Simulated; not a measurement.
# Zr₃O: an internal coordinate against the cell, part 4 of 4

A grid of calculations on Zr₃O (P6_322, No. 182; 8 atoms in the cell), to see where the energy is lowest and how it rises around there.

DFT PBE, scalar-relativistic, plane waves, PAW. Earlier steps stand in the parts before.

## 11. Changing settings: ecutwfc 600 eV, xc_grid 1

The COD entry's cell or inner coordinates are ideal or old and differ from later refinements, so a difference from it is no clean test against experiment.

input.yaml reads:

```yaml
crystal:
  lattice:
    - [5.4972782768, 0.0, 0.0]
    - [-2.7486391384, 4.7607826393, 0.0]
    - [0.0, 0.0, 5.5132203838]
  atoms:
    - { symbol: Zr, position: [0.3129069971, 0.0, 0.0] }
    - { symbol: Zr, position: [0.3129069971, 0.3129069971, 0.5] }
    - { symbol: Zr, position: [0.0, 0.3129069971, 0.0] }
    - { symbol: Zr, position: [0.6870930029, 0.0, 0.5] }
    - { symbol: Zr, position: [0.6870930029, 0.6870930029, 0.0] }
    - { symbol: Zr, position: [0.0, 0.6870930029, 0.5] }
    - { symbol: O, position: [0.3333333333, 0.6666666667, 0.25] }
    - { symbol: O, position: [0.6666666667, 0.3333333333, 0.75] }
basis:
  ecutwfc: "600 eV"
  xc_grid: 1
kpoints:
  mp_grid: { grid: [9, 9, 8] }
hamiltonian:
  xc: pbe
  pseudopotentials: { kind: paw, paw: { folder: soft_1 } }
scf:
  occupations: { method: gaussian, width: 0.15 }
output:
  forces: true
  eigenvalues: true
  stress: true
```

Command:

```console
$ dft run input.yaml --threads 4 --pin off --max-ram 8192MiB --backend cpu --events-out ev --progress --plain --runs-dir out
```

What it wrote:

```text
Warning: RAYON_NUM_THREADS=4 ignored (pool sized by the plan → 4); use --threads N
Engine: dft, aarch64-unknown-linux-gnu
Pseudopotentials: kind: paw
Pseudopotential: Zr, paw, valence charge 12, recommended cutoff 420 eV (normal), <dir>
Pseudopotential: O, paw, valence charge 6, recommended cutoff 420 eV (normal), <dir>
Functional definition: PBE
  parameter kappa = 0.804
  parameter beta = 0.06672455060314922
  exchange = pbe_x(kappa = kappa, mu = beta*pi^2/3)
  correlation = pbe_c(beta = beta)
Crystal: 8 atoms, lattice volume = 144.288 Å³
Basis set: ecut = 600 eV, 4739 PW (Γ)
Bands: 51, of which v1, the nominal top of the filled ones, is band 42 counted from 1 (41 counted from 0)
Symmetry: 12 space group operations
Space group: P6322 (ITA 182), of the structure as read, at distance tolerance 5.2e-5 Å
k-points: 60 of 648 (time reversal used)
Non-local potential: Zr, projectors of the file, l = 0: 3, l = 1: 2, l = 2: 2, l = 3: 1
Non-local potential: O, projectors of the file, l = 0: 2, l = 1: 2, l = 2: 1
PAW form: soft (Blöchl's): semilocal exchange-correlation on the pseudo side does not see the compensation charge
PAW one-centre angular grid: Zr, 590 points (default); XC on 64 Gauss nodes
PAW one-centre angular grid: O, 110 points (default); XC on 64 Gauss nodes
Initial density: superposition of atomic densities (chi_scale 0.1, normalization cell, long waves kept (reshape's long-wave potential 0.04 eV rms))
Initial wavefunctions: pseudopotential atomic-orbital guess
Functional: x = pbe(κ = 0.804, μ = 0.2195149727645171), c = pbe(β = 0.06672455060314922)
SCF iter   1: F=—  HF=-26254.213986 eV  |F-HF|=—  |Δ(HF+E_count)|=         —  Δρ=1.82e-1  dr2=7.16e1  ethr=3.10e-3  ⟨swp⟩=6.4  Hψ=12594  notcnv=0
preconditioner: auto → Kerker (q_TF=auto, 2.493 Å⁻¹)  [metal: Δε(μ)=0.006 eV  Ē_g=5.029 eV  σ=0.150 eV  W_gap=0.02  n_scr=28 (ndim 8)  ℏωp=18.5 eV  f_vac=0.000  D(μ)=7.63/eV (n_scr^D=70)]
SCF iter   2: F=—  HF=-26244.659734 eV  |F-HF|=—  |Δ(HF+E_count)|=    9.55e0  Δρ=7.88e-2  dr2=7.08e0  ethr=3.10e-3  ⟨swp⟩=4.3  Hψ=6972  notcnv=0  defer=131
SCF iter   3: F=—  HF=-26243.598267 eV  |F-HF|=—  |Δ(HF+E_count)|=    1.06e0  Δρ=2.55e-2  dr2=2.15e0  ethr=3.10e-3  ⟨swp⟩=3.1  Hψ=5294  notcnv=0  defer=126
SCF iter   4: F=—  HF=-26243.131397 eV  |F-HF|=—  |Δ(HF+E_count)|=   4.67e-1  Δρ=1.06e-2  dr2=4.08e-1  ethr=2.56e-3  ⟨swp⟩=2.3  Hψ=4962  notcnv=0  defer=132
SCF iter   5: F=—  HF=-26243.036743 eV  |F-HF|=—  |Δ(HF+E_count)|=   9.47e-2  Δρ=3.03e-3  dr2=2.65e-2  ethr=4.85e-4  ⟨swp⟩=2.0  Hψ=3923  notcnv=0  defer=132
SCF iter   6: F=—  HF=-26243.030923 eV  |F-HF|=—  |Δ(HF+E_count)|=   5.82e-3  Δρ=4.16e-4  dr2=3.81e-4  ethr=3.16e-5  ⟨swp⟩=2.0  Hψ=4377  notcnv=0  defer=131
SCF iter   7: F=—  HF=-26243.030872 eV  |F-HF|=—  |Δ(HF+E_count)|=   5.11e-5  Δρ=6.76e-5  dr2=6.41e-6  ethr=4.54e-7  ⟨swp⟩=2.5  Hψ=4901  notcnv=0  defer=131
SCF iter   8: F=—  HF=-26243.030744 eV  |F-HF|=—  |Δ(HF+E_count)|=   1.28e-4  Δρ=1.77e-5  dr2=4.07e-7  ethr=7.63e-9  ⟨swp⟩=2.0  Hψ=4924  notcnv=0  defer=131
SCF iter   9: F=-26243.030744 eV  HF=-26243.030744 eV  |F-HF|=7.43e-9  |Δ(HF+E_count)|=   6.38e-8  Δρ=3.29e-6  dr2=1.90e-8  ethr=1.19e-10  ⟨swp⟩=14.2  Hψ=16130  notcnv=0
SCF 1 converged in 9 iterations: F = -26243.030744 eV  dr2 = 1.90e-8
SCF converged after 9 iterations
Free energy (F): -26243.030744 eV
Harris-Foulkes:  -26243.030744 eV  (|F-HF|=7.43e-9)
Internal energy: -26242.978788 eV  (E = F + TS)
E sigma→0 (E₀):  -26243.004766 eV
Entropy (-TS):   -0.051957 eV (-6.495 meV/atom)
Fermi energy:    14.503868 eV
--- Per-component energies (eV) ---
  E_band       = -505.090353
  E_kinetic    = 2235.472707
  E_local      = -4107.772738  (includes V_loc(G=0)·N_el)
  E_nonlocal   = 552.266950
  E_hartree    = 1374.085326
  E_xc         = -1073.444699
  E_vxc        = -1282.529163  (∫ρ·V_xc dr)
  E_paw        = -18107.575175  (= ΣΔE_a)
  E_vpaw       = -650.703976  (= ΣTr[D̂ρ^β])
  E_aug_tail   = 0.000354  (compensation charges beyond the density's cutoff)
  E_ewald      = -7116.011513
  E_smearing   = -0.051957  (= −TS)
  E_closure    = -0.000000  (closes the sum)
  Σ components = -26243.030744   (vs F -26243.030744, Δ=0.00e0)
--- Forces (eV/Å), atoms counted from 1 ---
  atom   1  Zr     2.30778732    -0.00000000     0.00000000
  atom   2  Zr     1.15389366     1.99860245     0.00000000
  atom   3  Zr    -1.15389366     1.99860245    -0.00000000
  atom   4  Zr    -2.30778732     0.00000000    -0.00000000
  atom   5  Zr    -1.15389366    -1.99860245     0.00000000
  atom   6  Zr     1.15389366    -1.99860245    -0.00000000
  atom   7  O     -0.00000000     0.00000000    -0.00000000
  atom   8  O     -0.00000000    -0.00000000    -0.00000000
  max |Σ_I F_I| component: 4.40e-16 eV/Å
--- Stress (GPa, compression-positive) ---
        2.039471      -0.000000      -0.000000
       -0.000000       2.039471      -0.000000
        0.000000      -0.000000      -6.534281
  P = ⅓ Tr σ = -0.8184 GPa (-8.184 kbar)
--- Band table (eV; the first three rows and the last of 60) ---
  k-point 0: bands = ["-34.2869", "-34.1828", "-34.1067", "-34.1067", "-34.0872", "-34.0872", "-12.9831", "-12.7450", "-12.4747", "-12.4684", "-12.4684", "-12.4322", "-12.4322", "-12.4031", "-12.2454", "-12.2454", "-12.2064", "-12.1233", "-12.1233", "-11.9188", "-11.8182", "-11.8182", "-11.7489", "-11.7489", "-5.3456", "-4.7443", "7.9641", "8.3808", "8.3808", "8.7188", "8.7188", "8.8183", "10.1000", "12.4951", "13.2214", "13.4893", "13.4893", "13.6522", "13.9451", "13.9451", "14.4010", "14.6140", "15.1941", "15.1941", "15.2880", "15.2880", "16.0109", "16.0109", "16.4984", "16.7867", "17.0558"]
  k-point 1: bands = ["-34.2830", "-34.1868", "-34.1064", "-34.1055", "-34.0884", "-34.0875", "-12.9521", "-12.7359", "-12.5341", "-12.4880", "-12.4876", "-12.4378", "-12.4143", "-12.3870", "-12.2600", "-12.2275", "-12.1815", "-12.1365", "-12.0827", "-11.9492", "-11.8161", "-11.8150", "-11.7525", "-11.7503", "-5.3180", "-4.7631", "7.9831", "8.1932", "8.4933", "8.5713", "8.7373", "8.8961", "10.2750", "12.5505", "13.1850", "13.3755", "13.6555", "13.6818", "13.8120", "14.0868", "14.3415", "14.5623", "15.0248", "15.1161", "15.1702", "15.5845", "15.8419", "16.1131", "16.4602", "16.8242", "17.0895"]
  k-point 2: bands = ["-34.2718", "-34.1982", "-34.1046", "-34.1030", "-34.0909", "-34.0892", "-12.8636", "-12.7100", "-12.5925", "-12.5518", "-12.5196", "-12.4599", "-12.4367", "-12.3463", "-12.2933", "-12.2103", "-12.1206", "-12.1109", "-12.0411", "-12.0276", "-11.8091", "-11.8069", "-11.7607", "-11.7567", "-5.2418", "-4.8183", "8.0388", "8.0433", "8.2656", "8.5703", "8.7395", "8.9961", "10.7140", "12.6654", "13.0786", "13.3321", "13.6447", "13.6743", "13.9446", "14.2041", "14.2397", "14.4257", "14.8515", "14.9941", "15.0653", "15.5379", "15.9250", "16.2037", "16.3394", "16.7667", "16.8403"]
  k-point 59: bands = ["-34.1785", "-34.1785", "-34.1273", "-34.1273", "-34.1244", "-34.1244", "-12.7871", "-12.7871", "-12.6446", "-12.6446", "-12.4807", "-12.4807", "-12.2336", "-12.2336", "-12.1989", "-12.1989", "-12.0679", "-12.0679", "-11.9380", "-11.9380", "-11.9355", "-11.9355", "-11.9241", "-11.9241", "-5.0251", "-5.0251", "8.3761", "8.3761", "8.3891", "8.3891", "8.5749", "8.5749", "12.2933", "12.2933", "12.3602", "12.3602", "13.2951", "13.2951", "13.5787", "13.5787", "14.1240", "14.1240", "14.9920", "14.9920", "15.6612", "15.6612", "16.2696", "16.2696", "16.9660", "16.9660", "17.7420"]
```

It took 17 s on 4 threads of Arm Neoverse V1, shared host; peak memory 0.85 GiB.

| run | ending | energy change | pressure (GPa) | gap (eV) | force (eV/Å) | cycles | time |
| --- | --- | --- | --- | --- | --- | --- | --- |
| step 10 | converged | 0 | -0.8 | 0.00 | 2.31 | 9 | 16 s |
| variant | converged | -0.1 meV/atom | -0.8 | 0.00 | 2.31 | 9 | 17 s |

Changing the cutoff and numerical grids hardly moves the energy: -0.1 meV/atom.

## 12. Point (0.00 Å, 0.883)

input.yaml reads:

```yaml
crystal:
  lattice:
    - [5.7358320548, 0.0, 0.0]
    - [-2.8679160274, 4.9673762713, 0.0]
    - [0.0, 0.0, 5.0641661211]
  atoms:
    - { symbol: Zr, position: [0.3394476483, 0.0, 0.0] }
    - { symbol: Zr, position: [0.3394476483, 0.3394476483, 0.5] }
    - { symbol: Zr, position: [0.0, 0.3394476483, 0.0] }
    - { symbol: Zr, position: [0.6605523517, 0.0, 0.5] }
    - { symbol: Zr, position: [0.6605523517, 0.6605523517, 0.0] }
    - { symbol: Zr, position: [0.0, 0.6605523517, 0.5] }
    - { symbol: O, position: [0.3333333333, 0.6666666667, 0.25] }
    - { symbol: O, position: [0.6666666667, 0.3333333333, 0.75] }
basis:
  ecutwfc: 520.0
kpoints:
  mp_grid: { grid: [9, 9, 8] }
hamiltonian:
  xc: pbe
  pseudopotentials: { kind: paw, paw: { folder: soft_1 } }
scf:
  occupations: { method: gaussian, width: 0.15 }
output:
  forces: true
  stress: true
  eigenvalues: true
```

Command:

```console
$ dft run input.yaml --threads 4 --pin off --max-ram 8192MiB --backend cpu --events-out ev --progress --plain --runs-dir out
```

What it wrote (excerpt; [...] marks lines left out):

```text
Warning: RAYON_NUM_THREADS=4 ignored (pool sized by the plan → 4); use --threads N
[...]
[... 4 set-up lines as earlier in the session ...]
[...]
Crystal: 8 atoms, lattice volume = 144.288 Å³
[...]
  atom   5  Zr    -0.03468271    -0.06007222     0.00000000
  atom   6  Zr     0.03468271    -0.06007222    -0.00000000
  atom   7  O      0.00000000     0.00000000     0.00000000
  atom   8  O      0.00000000    -0.00000000     0.00000000
[...]
--- Stress (GPa, compression-positive) ---
       -2.132005      -0.000000      -0.000000
       -0.000000      -2.132005       0.000000
        0.000000       0.000000       4.492220
  P = ⅓ Tr σ = 0.0761 GPa (0.761 kbar)
--- Band table (eV; the first three rows and the last of 60) ---
[...]
```

It took 16 s on 4 threads of Arm Neoverse V1, shared host; peak memory 0.76 GiB.

On the map this point reads 11 meV/atom.

## 13. Grid point (−0.15 Å, 0.843)

input.yaml reads:

```yaml
crystal:
  lattice:
    - [5.8251652182, 0.0, 0.0]
    - [-2.9125826091, 5.0447410602, 0.0]
    - [0.0, 0.0, 4.9100317624]
  atoms:
    - { symbol: Zr, position: [0.3129069971, 0.0, 0.0] }
    - { symbol: Zr, position: [0.3129069971, 0.3129069971, 0.5] }
    - { symbol: Zr, position: [0.0, 0.3129069971, 0.0] }
    - { symbol: Zr, position: [0.6870930029, 0.0, 0.5] }
    - { symbol: Zr, position: [0.6870930029, 0.6870930029, 0.0] }
    - { symbol: Zr, position: [0.0, 0.6870930029, 0.5] }
    - { symbol: O, position: [0.3333333333, 0.6666666667, 0.25] }
    - { symbol: O, position: [0.6666666667, 0.3333333333, 0.75] }
basis:
  ecutwfc: 520.0
kpoints:
  mp_grid: { grid: [9, 9, 8] }
hamiltonian:
  xc: pbe
  pseudopotentials: { kind: paw, paw: { folder: soft_1 } }
scf:
  occupations: { method: gaussian, width: 0.15 }
output:
  forces: true
  stress: true
  eigenvalues: true
```

Command:

```console
$ dft run input.yaml --threads 4 --pin off --max-ram 8192MiB --backend cpu --events-out ev --progress --plain --runs-dir out
```

What it wrote (excerpt; [...] marks lines left out):

```text
Warning: RAYON_NUM_THREADS=4 ignored (pool sized by the plan → 4); use --threads N
[...]
[... 4 set-up lines as earlier in the session ...]
[...]
Crystal: 8 atoms, lattice volume = 144.288 Å³
[...]
  atom   5  Zr    -1.11884542    -1.93789711     0.00000000
  atom   6  Zr     1.11884542    -1.93789711    -0.00000000
  atom   7  O      0.00000000     0.00000000    -0.00000000
  atom   8  O      0.00000000    -0.00000000     0.00000000
[...]
--- Stress (GPa, compression-positive) ---
       -5.438903      -0.000000       0.000000
       -0.000000      -5.438903      -0.000000
       -0.000000      -0.000000       9.317163
  P = ⅓ Tr σ = -0.5202 GPa (-5.202 kbar)
--- Band table (eV; the first three rows and the last of 60) ---
[...]
```

It took 17 s on 4 threads of Arm Neoverse V1, shared host; peak memory 0.76 GiB.

Energy on the map's scale: 183 meV/atom.

## 14. The run at (0.00 Å, 0.963)

input.yaml reads:

```yaml
crystal:
  lattice:
    - [5.5723690329, 0.0, 0.0]
    - [-2.7861845164, 4.8258131417, 0.0]
    - [0.0, 0.0, 5.3656341417]
  atoms:
    - { symbol: Zr, position: [0.3394476483, 0.0, 0.0] }
    - { symbol: Zr, position: [0.3394476483, 0.3394476483, 0.5] }
    - { symbol: Zr, position: [0.0, 0.3394476483, 0.0] }
    - { symbol: Zr, position: [0.6605523517, 0.0, 0.5] }
    - { symbol: Zr, position: [0.6605523517, 0.6605523517, 0.0] }
    - { symbol: Zr, position: [0.0, 0.6605523517, 0.5] }
    - { symbol: O, position: [0.3333333333, 0.6666666667, 0.25] }
    - { symbol: O, position: [0.6666666667, 0.3333333333, 0.75] }
basis:
  ecutwfc: 520.0
kpoints:
  mp_grid: { grid: [9, 9, 8] }
hamiltonian:
  xc: pbe
  pseudopotentials: { kind: paw, paw: { folder: soft_1 } }
scf:
  occupations: { method: gaussian, width: 0.15 }
output:
  forces: true
  stress: true
  eigenvalues: true
```

Command:

```console
$ dft run input.yaml --threads 4 --pin off --max-ram 8192MiB --backend cpu --events-out ev --progress --plain --runs-dir out
```

What it wrote (excerpt; [...] marks lines left out):

```text
Warning: RAYON_NUM_THREADS=4 ignored (pool sized by the plan → 4); use --threads N
[...]
[... 4 set-up lines as earlier in the session ...]
[...]
Crystal: 8 atoms, lattice volume = 144.288 Å³
[...]
  atom   5  Zr     0.01231700     0.02133367    -0.00000000
  atom   6  Zr    -0.01231700     0.02133367     0.00000000
  atom   7  O     -0.00000000     0.00000000     0.00000000
  atom   8  O      0.00000000    -0.00000000    -0.00000000
[...]
--- Stress (GPa, compression-positive) ---
        1.869253      -0.000000       0.000000
       -0.000000       1.869253       0.000000
        0.000000       0.000000      -3.489867
  P = ⅓ Tr σ = 0.0829 GPa (0.829 kbar)
--- Band table (eV; the first three rows and the last of 60) ---
[...]
```

It took 16 s on 4 threads of Arm Neoverse V1, shared host; peak memory 0.75 GiB.

On the map this point reads 9 meV/atom.

## 15. The run at (0.00 Å, 1.043)

input.yaml, as its differences from that of step 14:

```diff
@@ -2,5 +2,5 @@
   lattice:
-    - [5.5723690329, 0.0, 0.0]
-    - [-2.7861845164, 4.8258131417, 0.0]
-    - [0.0, 0.0, 5.3656341417]
+    - [5.4260781335, 0.0, 0.0]
+    - [-2.7130390668, 4.6991215066, 0.0]
+    - [0.0, 0.0, 5.6588568855]
   atoms:
```

Command:

```console
$ dft run input.yaml --threads 4 --pin off --max-ram 8192MiB --backend cpu --events-out ev --progress --plain --runs-dir out
```

What it wrote (excerpt; [...] marks lines left out):

```text
[...]
SCF converged after 8 iterations
Free energy (F): -26243.731561 eV
[...]
E sigma→0 (E₀):  -26243.696835 eV
Entropy (-TS):   -0.069451 eV (-8.681 meV/atom)
Fermi energy:    14.597910 eV
[...]
--- Forces (eV/Å), atoms counted from 1 ---
  atom   1  Zr    -0.02431311    -0.00000000    -0.00000000
  atom   2  Zr    -0.01215656    -0.02105577     0.00000000
  atom   3  Zr     0.01215656    -0.02105577    -0.00000000
[...]
  atom   5  Zr     0.01215656     0.02105577     0.00000000
  atom   6  Zr    -0.01215656     0.02105577    -0.00000000
  atom   7  O     -0.00000000    -0.00000000    -0.00000000
  atom   8  O      0.00000000     0.00000000    -0.00000000
[...]
--- Stress (GPa, compression-positive) ---
        4.553282       0.000000      -0.000000
        0.000000       4.553282       0.000000
        0.000000       0.000000      -7.927764
  P = ⅓ Tr σ = 0.3929 GPa (3.929 kbar)
--- Band table (eV; the first three rows and the last of 60) ---
[...]
```

Wall time 16 s (4 threads of Arm Neoverse V1, shared host); peak memory 0.76 GiB.

That is 64 meV/atom from the zero.

## 16. Grid point (−0.05 Å, 0.843)

input.yaml reads:

```yaml
crystal:
  lattice:
    - [5.8251652182, 0.0, 0.0]
    - [-2.9125826091, 5.0447410602, 0.0]
    - [0.0, 0.0, 4.9100317624]
  atoms:
    - { symbol: Zr, position: [0.3306007646, 0.0, 0.0] }
    - { symbol: Zr, position: [0.3306007646, 0.3306007646, 0.5] }
    - { symbol: Zr, position: [0.0, 0.3306007646, 0.0] }
    - { symbol: Zr, position: [0.6693992354, 0.0, 0.5] }
    - { symbol: Zr, position: [0.6693992354, 0.6693992354, 0.0] }
    - { symbol: Zr, position: [0.0, 0.6693992354, 0.5] }
    - { symbol: O, position: [0.3333333333, 0.6666666667, 0.25] }
    - { symbol: O, position: [0.6666666667, 0.3333333333, 0.75] }
basis:
  ecutwfc: 520.0
kpoints:
  mp_grid: { grid: [9, 9, 8] }
hamiltonian:
  xc: pbe
  pseudopotentials: { kind: paw, paw: { folder: soft_1 } }
scf:
  occupations: { method: gaussian, width: 0.15 }
output:
  forces: true
  stress: true
  eigenvalues: true
```

Command:

```console
$ dft run input.yaml --threads 4 --pin off --max-ram 8192MiB --backend cpu --events-out ev --progress --plain --runs-dir out
```

What it wrote (excerpt; [...] marks lines left out):

```text
[...]
SCF converged after 9 iterations
Free energy (F): -26243.723445 eV
[...]
E sigma→0 (E₀):  -26243.699982 eV
Entropy (-TS):   -0.046925 eV (-5.866 meV/atom)
Fermi energy:    14.627149 eV
[...]
--- Forces (eV/Å), atoms counted from 1 ---
  atom   1  Zr     0.82263601     0.00000000     0.00000000
  atom   2  Zr     0.41131801     0.71242368     0.00000000
  atom   3  Zr    -0.41131801     0.71242368    -0.00000000
[...]
  atom   5  Zr    -0.41131801    -0.71242368     0.00000000
  atom   6  Zr     0.41131801    -0.71242368    -0.00000000
  atom   7  O      0.00000000     0.00000000     0.00000000
  atom   8  O     -0.00000000    -0.00000000    -0.00000000
[...]
--- Stress (GPa, compression-positive) ---
       -5.412636      -0.000000      -0.000000
       -0.000000      -5.412636      -0.000000
        0.000000       0.000000       9.052215
  P = ⅓ Tr σ = -0.5910 GPa (-5.910 kbar)
--- Band table (eV; the first three rows and the last of 60) ---
[...]
```

Wall time 16 s (4 threads of Arm Neoverse V1, shared host); peak memory 0.75 GiB.

Energy on the map's scale: 65 meV/atom.

## 17. Energy over the grid

49 points were computed. Energies in meV/atom, from the relaxed crystal:

```
c/a of the conventional cell at fixed volume ↓, shift of Zr1 along [1 0 0], its symmetry partners moved alike (measured in the relaxed cell) (Å) →  −0.15  −0.10  −0.05  0.00  0.05  0.10  0.15
                                                                                                                                             1.043    182    114     75    64    76   107   154
                                                                                                                                             1.003    152     83     43    32    44    76   123
                                                                                                                                             0.963    132     62     21     9    21    54   102
                                                                                                                                             0.923    128     57     14     0    12    45    93
                                                                                                                                             0.883    144     71     27    11    21    53   103
                                                                                                                                             0.843    183    110     65    47    54    86   136
                                                                                                                                             0.803    250    178    131   111   117   147   199
```

On the same grid, pressure (GPa):

```tsv
c/a of the conventional cell at fixed volume ↓, shift of Zr1 along [1 0 0], its symmetry partners moved alike (measured in the relaxed cell) (Å) →	−0.15	−0.10	−0.05	0.00	0.05	0.10	0.15
1.043	−0.7	−0.8	−0.5	0.4	1.7	3.3	5.2
1.003	−0.8	−1.0	−0.7	0.2	1.5	3.2	5.1
0.963	−0.9	−1.1	−0.8	0.1	1.4	3.2	5.2
0.923	−0.9	−1.2	−0.8	0.0	1.4	3.2	5.3
0.883	−0.8	−1.1	−0.8	0.1	1.5	3.4	5.6
0.843	−0.5	−0.9	−0.6	0.3	1.7	3.7	6.0
0.803	−0.1	−0.5	−0.2	0.7	2.2	4.1	6.5
```

The largest force on an atom (eV/Å) at each point:

| c/a of the conventional cell at fixed volume ↓, shift of Zr1 along [1 0 0], its symmetry partners moved alike (measured in the relaxed cell) (Å) → | −0.15 | −0.10 | −0.05 | 0.00 | 0.05 | 0.10 | 0.15 |
| --- | --- | --- | --- | --- | --- | --- | --- |
| 1.043 | 2.32 | 1.48 | 0.69 | 0.02 | 0.61 | 1.09 | 1.51 |
| 1.003 | 2.31 | 1.48 | 0.69 | 0.04 | 0.63 | 1.09 | 1.49 |
| 0.963 | 2.31 | 1.50 | 0.71 | 0.03 | 0.64 | 1.11 | 1.47 |
| 0.923 | 2.31 | 1.52 | 0.75 | 0.01 | 0.62 | 1.11 | 1.47 |
| 0.883 | 2.29 | 1.53 | 0.79 | 0.07 | 0.57 | 1.09 | 1.49 |
| 0.843 | 2.24 | 1.53 | 0.82 | 0.13 | 0.52 | 1.08 | 1.52 |
| 0.803 | 2.17 | 1.52 | 0.85 | 0.18 | 0.48 | 1.06 | 1.56 |

## 18. Outcome

The summary covers parts 1 to 4. Changes of volume or cell count from the first structure of part 1.

| quantity | value |
| --- | --- |
| relaxed cell | a = 5.652 Å, b = 5.652 Å, c = 5.216 Å, α = 90.00°, β = 90.00°, γ = 120.00° |
| space group (0.01 Å) | P6_322 (No. 182) |
| volume | 18.04 Å³/atom |
| lowest point | (0.00 Å, 0.923), 0 meV/atom |
| highest computed point | (−0.15 Å, 0.803), 250 meV/atom above the lowest |
| pressure (GPa) | −1.2 at (−0.10 Å, 0.923) to 6.5 at (0.15 Å, 0.803); 0.0 at the lowest point |
| largest force on an atom (eV/Å) | 0.01 at (0.00 Å, 0.923) to 2.32 at (−0.15 Å, 1.043); 0.01 at the lowest point |
| time for all points | 13 min on 4 threads, shared host |
| step 8, run with mp_grid.grid [1, 1, 1] (against step 7) | converged, 8 SCF cycles; not a sound result |
| step 11, run with ecutwfc 600 eV, xc_grid 1 (against step 10) | -0.1 meV/atom |

In words: The cell grew by 1.8 % in volume on relaxing. PBE usually gives cells somewhat too large. The lowest computed point is at (0.00 Å, 0.923), which is the relaxed crystal itself. The grid shows no other well, apart from its symmetry copies. The highest computed point, (−0.15 Å, 0.803), lies 250 meV/atom above the lowest. Round the minimum the two coordinates are nearly uncoupled.
